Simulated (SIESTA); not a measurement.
# CuSn3: equation of state with PBEsol

Crystal: CuSn3.

```
Sn Cu
1.0
    -2.23990    2.23990    4.87070
     2.23990   -2.23990    4.87070
     2.23990    2.23990   -4.87070
Sn Cu
3 1
Direct
  0.50000 0.50000 0.00000
  0.25000 0.75000 0.50000
  0.75000 0.25000 0.50000
  0.00000 0.00000 0.00000
```

The cell comes from a database or a generator and needn't be the stable form of this composition.

| Quantity | Value |
| --- | --- |
| Program | SIESTA 5.4.2 |
| Task | equation of state |
| Functional | PBEsol |
| Potentials or basis | PseudoDojo 0.4 standard (PBEsol files) |
| Basis | DZP (energy shift 0.003 Ry; two zetas on semicore shells) |
| Grid cutoff | 800 Ry |
| Energy shift | 0.003 Ry |
| k mesh | 8 × 8 × 8 |
| Occupations | fermi-dirac, width 0.05 eV |
| Spin | no spin polarisation |

```
Equilibrium volume                        : 22.86 Å³/atom (rough: see the caveat)
Bulk modulus at fixed shape and positions : 68 GPa (rough)
```

Energy against volume, from the lowest point:
| volume (Å³/atom) | energy (meV/atom) |
| --- | --- |
| 22.971 | 0.00 |
| 23.460 | 3.22 |
| 23.948 | 9.90 |
| 24.437 | 19.59 |
| 24.926 | 32.73 |
| 25.415 | 47.82 |
| 25.903 | 64.91 |

All runs of the series together: 26 min on 1 thread of Arm Neoverse V2 (shared host).

Caveat: the minimum lies near or beyond the end of the volumes run; short orbitals over semicore shells can move pressures by several GPa; the cell was scaled at fixed shape and fractional positions, which overstates the stiffness of a crystal with free parameters, most of all of layers and chains; the basis of atomic orbitals isn't converged, which shifts pressures, moduli and gaps.
